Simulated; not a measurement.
# Ta4O: how settings move the results

The task, for Ta4O: test the k-point mesh shifted by half a step.

Computed with an electronic-structure code (DFT PBEsol, scalar-relativistic, plane waves, PAW, unless a step's input says otherwise).

1 further run of the same task is left out (set aside as unsound or not needed).

## (1) Starting point

It takes space group P4/mmm (No. 123, tetragonal). Conventional cell: a = 3.257 Å, b = 3.257 Å, c = 7.409 Å, α = 90.00°, β = 90.00°, γ = 90.00°. Ta (site symmetry 4/mmm) has 4 O at 2.30 Å as nearest neighbours. Ta (site symmetry 4mm) has 1 O at 2.10 Å as nearest neighbours. Ta (site symmetry 4/mmm) is surrounded by 8 Ta at 2.81 Å. O (site symmetry 4/mmm) is surrounded by 6 Ta at 2.10 to 2.30 Å.

Coordinates:

```
Ta O
1.0
     3.25750    0.00000    0.00000
     0.00000    3.25750    0.00000
     0.00000    0.00000    7.40934
Ta O
4 1
Direct
  0.00000 0.00000 0.50000
  0.50000 0.50000 0.78316
  0.50000 0.50000 0.21684
  0.00000 0.00000 0.00000
  0.50000 0.50000 0.50000
```

Source of the structure: the Materials Project (structure only). It is taken as it stands there.

## (2) The base input

input.yaml reads:

```yaml
crystal:
  lattice:
    - [3.257497, 0.0, 0.0]
    - [0.0, 3.257497, 0.0]
    - [0.0, 0.0, 7.409341]
  atoms:
    - { symbol: Ta, position: [0.0, 0.0, 0.5] }
    - { symbol: Ta, position: [0.5, 0.5, 0.783158] }
    - { symbol: Ta, position: [0.5, 0.5, 0.216842] }
    - { symbol: Ta, position: [0.0, 0.0, 0.0] }
    - { symbol: O, position: [0.5, 0.5, 0.5] }
basis:
  ecutwfc: 420
kpoints:
  mp_grid: { grid: [12, 12, 6] }
hamiltonian:
  xc: pbesol
scf:
  occupations: { method: gaussian, width: 0.1 }
output:
  forces: true
  stress: true
  eigenvalues: true
  populations: true
  write_density: true
  write_potential: true
  elf: true
  volumetric_format: npy
```


## (3) K-point mesh shifted by half a step set to 8×8×4

input.yaml, as its differences from that of step 2:

```diff
@@ -14,3 +14,3 @@
 kpoints:
-  mp_grid: { grid: [12, 12, 6] }
+  mp_grid: { grid: [8, 8, 4], shift: [0.5, 0.5, 0.5] }
 hamiltonian:
@@ -23,6 +23 @@
   eigenvalues: true
-  populations: true
-  write_density: true
-  write_potential: true
-  elf: true
-  volumetric_format: npy
```

On the command line:

```
$ dft run input.yaml --threads 1 --pin off --max-ram 2560MiB --backend cpu --events-out ev --progress --plain --runs-dir out
```

What it wrote (excerpt; [...] marks lines left out):

```text
Warning: RAYON_NUM_THREADS=1 ignored (pool sized by the plan → 1); use --threads N
[...]
Pseudopotentials: kind: paw
Pseudopotential: Ta, paw, valence charge 13, recommended cutoff 420 eV (normal), Ta.paw
Pseudopotential: O, paw, valence charge 6, recommended cutoff 420 eV (normal), O.paw
Functional definition: PBEsol
[...]
Crystal: 5 atoms, lattice volume = 78.623 Å³
Basis set: ecut = 420 eV, 1569 PW (Γ), exchange–correlation on 48×48×100 points (8 copies of the dense FFT grid, shifted against one another)
Bands: 35, of which v1, the nominal top of the filled ones, is band 29 counted from 1 (28 counted from 0)
Symmetry: 16 space group operations
Space group: P4/mmm (ITA 123), of the structure as read, at distance tolerance 4.3e-5 Å
k-points: 20 of 256
[...]
SCF iter   1: F=—  HF=-39787.442457 eV  |F-HF|=—  |Δ(HF+E_count)|=         —  Δρ=1.65e-2  dr2=5.54e-1  ethr=1.77e-3  ⟨swp⟩=4.2  Hψ=2742  notcnv=0
[...]
SCF iter   7: F=-39787.376315 eV  HF=-39787.376315 eV  |F-HF|=1.25e-9  |Δ(HF+E_count)|=   7.09e-9  Δρ=2.03e-6  dr2=2.95e-9  ethr=1.72e-10  ⟨swp⟩=9.5  Hψ=2700  notcnv=0
[...]
SCF converged after 7 iterations
Free energy (F): -39787.376315 eV
[...]
E sigma→0 (E₀):  -39787.371697 eV
Entropy (-TS):   -0.009236 eV (-1.847 meV/atom)
Fermi energy:    18.540559 eV
[...]
--- Forces (eV/Å), atoms counted from 1 ---
  atom   1  Ta    -0.00000000    -0.00000000     0.00000000
  atom   2  Ta     0.00000000     0.00000000    -0.12653713
  atom   3  Ta     0.00000000     0.00000000     0.12653713
  atom   4  Ta    -0.00000000     0.00000000     0.00000000
  atom   5  O      0.00000000     0.00000000     0.00000000
[...]
--- Stress (GPa, compression-positive) ---
       -7.951946       0.000000       0.000000
        0.000000      -7.951946       0.000000
        0.000000       0.000000      -8.665912
  P = ⅓ Tr σ = -8.1899 GPa (-81.899 kbar)
--- Band table (eV; the first three rows and the last of 20) ---
[...]
```

It took 3.1 s on 1 thread of Arm Neoverse V1, shared host; peak memory 0.33 GiB.

Read-out: -7957.4743 eV/atom at zero smearing, pressure -8.19 GPa, largest force 0.127 eV/Å and no gap on the mesh.

## (4) K-point mesh shifted by half a step set to 10×10×4

input.yaml, as its differences from that of step 3:

```diff
@@ -14,3 +14,3 @@
 kpoints:
-  mp_grid: { grid: [8, 8, 4], shift: [0.5, 0.5, 0.5] }
+  mp_grid: { grid: [10, 10, 4], shift: [0.5, 0.5, 0.5] }
 hamiltonian:
```

On the command line:

```
$ dft run input.yaml --threads 1 --pin off --max-ram 2560MiB --backend cpu --events-out ev --progress --plain --runs-dir out
```

What it wrote (excerpt; [...] marks lines left out):

```text
Warning: RAYON_NUM_THREADS=1 ignored (pool sized by the plan → 1); use --threads N
[...]
Pseudopotentials: kind: paw
Pseudopotential: Ta, paw, valence charge 13, recommended cutoff 420 eV (normal), Ta.paw
Pseudopotential: O, paw, valence charge 6, recommended cutoff 420 eV (normal), O.paw
Functional definition: PBEsol
[...]
Crystal: 5 atoms, lattice volume = 78.623 Å³
Basis set: ecut = 420 eV, 1569 PW (Γ), exchange–correlation on 48×48×100 points (8 copies of the dense FFT grid, shifted against one another)
Bands: 35, of which v1, the nominal top of the filled ones, is band 29 counted from 1 (28 counted from 0)
Symmetry: 16 space group operations
Space group: P4/mmm (ITA 123), of the structure as read, at distance tolerance 4.3e-5 Å
k-points: 30 of 400
[...]
SCF iter   1: F=—  HF=-39787.435219 eV  |F-HF|=—  |Δ(HF+E_count)|=         —  Δρ=1.67e-2  dr2=5.78e-1  ethr=1.77e-3  ⟨swp⟩=4.3  Hψ=4117  notcnv=0
[...]
SCF iter   7: F=-39787.369556 eV  HF=-39787.369556 eV  |F-HF|=1.06e-9  |Δ(HF+E_count)|=   1.01e-8  Δρ=2.21e-6  dr2=2.95e-9  ethr=1.72e-10  ⟨swp⟩=9.4  Hψ=4054  notcnv=0
[...]
SCF converged after 7 iterations
Free energy (F): -39787.369556 eV
[...]
E sigma→0 (E₀):  -39787.360826 eV
Entropy (-TS):   -0.017460 eV (-3.492 meV/atom)
Fermi energy:    18.616622 eV
[...]
--- Forces (eV/Å), atoms counted from 1 ---
  atom   1  Ta    -0.00000000     0.00000000     0.00000000
  atom   2  Ta     0.00000000     0.00000000    -0.15507374
  atom   3  Ta     0.00000000     0.00000000     0.15507374
  atom   4  Ta    -0.00000000     0.00000000     0.00000000
  atom   5  O      0.00000000     0.00000000     0.00000000
[...]
--- Stress (GPa, compression-positive) ---
       -7.756106       0.000000       0.000000
        0.000000      -7.756106       0.000000
        0.000000       0.000000      -8.555928
  P = ⅓ Tr σ = -8.0227 GPa (-80.227 kbar)
--- Band table (eV; the first three rows and the last of 30) ---
[...]
```

Wall time 4.2 s (1 thread of Arm Neoverse V1, shared host); peak memory 0.35 GiB.

Result: -7957.4722 eV/atom at zero smearing, pressure -8.02 GPa, largest force 0.155 eV/Å and no gap on the mesh.

## (5) K-point mesh shifted by half a step set to 10×10×6

input.yaml, as its differences from that of step 4:

```diff
@@ -14,3 +14,3 @@
 kpoints:
-  mp_grid: { grid: [10, 10, 4], shift: [0.5, 0.5, 0.5] }
+  mp_grid: { grid: [10, 10, 6], shift: [0.5, 0.5, 0.5] }
 hamiltonian:
```

On the command line:

```
$ dft run input.yaml --threads 1 --pin off --max-ram 2560MiB --backend cpu --events-out ev --progress --plain --runs-dir out
```

What it wrote (excerpt; [...] marks lines left out):

```text
Warning: RAYON_NUM_THREADS=1 ignored (pool sized by the plan → 1); use --threads N
[...]
Pseudopotentials: kind: paw
Pseudopotential: Ta, paw, valence charge 13, recommended cutoff 420 eV (normal), Ta.paw
Pseudopotential: O, paw, valence charge 6, recommended cutoff 420 eV (normal), O.paw
Functional definition: PBEsol
[...]
Crystal: 5 atoms, lattice volume = 78.623 Å³
Basis set: ecut = 420 eV, 1569 PW (Γ), exchange–correlation on 48×48×100 points (8 copies of the dense FFT grid, shifted against one another)
Bands: 35, of which v1, the nominal top of the filled ones, is band 29 counted from 1 (28 counted from 0)
Symmetry: 16 space group operations
Space group: P4/mmm (ITA 123), of the structure as read, at distance tolerance 4.3e-5 Å
k-points: 45 of 600
[...]
SCF iter   1: F=—  HF=-39787.439521 eV  |F-HF|=—  |Δ(HF+E_count)|=         —  Δρ=1.67e-2  dr2=5.91e-1  ethr=1.77e-3  ⟨swp⟩=4.3  Hψ=6203  notcnv=0
[...]
SCF iter   8: F=-39787.370841 eV  HF=-39787.370841 eV  |F-HF|=1.05e-8  |Δ(HF+E_count)|=   1.39e-8  Δρ=3.63e-6  dr2=1.43e-8  ethr=1.72e-10  ⟨swp⟩=9.4  Hψ=5982  notcnv=0
[...]
SCF converged after 8 iterations
Free energy (F): -39787.370841 eV
[...]
E sigma→0 (E₀):  -39787.362647 eV
Entropy (-TS):   -0.016389 eV (-3.278 meV/atom)
Fermi energy:    18.600392 eV
[...]
--- Forces (eV/Å), atoms counted from 1 ---
  atom   1  Ta    -0.00000000     0.00000000     0.00000000
  atom   2  Ta     0.00000000     0.00000000    -0.11169060
  atom   3  Ta     0.00000000     0.00000000     0.11169060
  atom   4  Ta    -0.00000000     0.00000000     0.00000000
  atom   5  O      0.00000000    -0.00000000     0.00000000
[...]
--- Stress (GPa, compression-positive) ---
       -7.797172       0.000000       0.000000
        0.000000      -7.797172       0.000000
        0.000000       0.000000      -8.443902
  P = ⅓ Tr σ = -8.0127 GPa (-80.127 kbar)
--- Band table (eV; the first three rows and the last of 45) ---
[...]
```

It took 6.7 s on 1 thread of Arm Neoverse V1, shared host; peak memory 0.37 GiB.

Result: -7957.4725 eV/atom at zero smearing, pressure -8.01 GPa, largest force 0.112 eV/Å and no gap on the mesh.

## (6) What the k-point mesh shifted by half a step changes

ΔE: energy per atom at zero smearing, less that of the base run (12×12×6 mesh through Γ, Gaussian smearing of 0.1 eV). Pressure is positive in compression.

```tsv
shifted mesh	ΔE (meV/atom)	pressure (GPa)	largest change of a force component (eV/Å)	irreducible points	SCF cycles	CPU time
8×8×4	0.94	-8.19	0.032	20	7	3.1 s
10×10×4	3.12	-8.02	0.061	30	7	4.3 s
10×10×6	2.75	-8.01	0.017	45	8	6.7 s
```

Times: CPU seconds on a shared machine, a rough guide.

## (7) Summary of results

```
                                                 quantity                     value
largest energy shift, k-point mesh shifted by half a step  3.12 meV/atom at 10×10×4
```

In words: The densest shifted mesh lands 2.75 meV/atom from the base run. The listed cell is far from this method's equilibrium (-8.2 GPa, forces up to 0.09 eV/Å), so its values are not those of the relaxed crystal. The runs treat Ta without spin-orbit coupling.
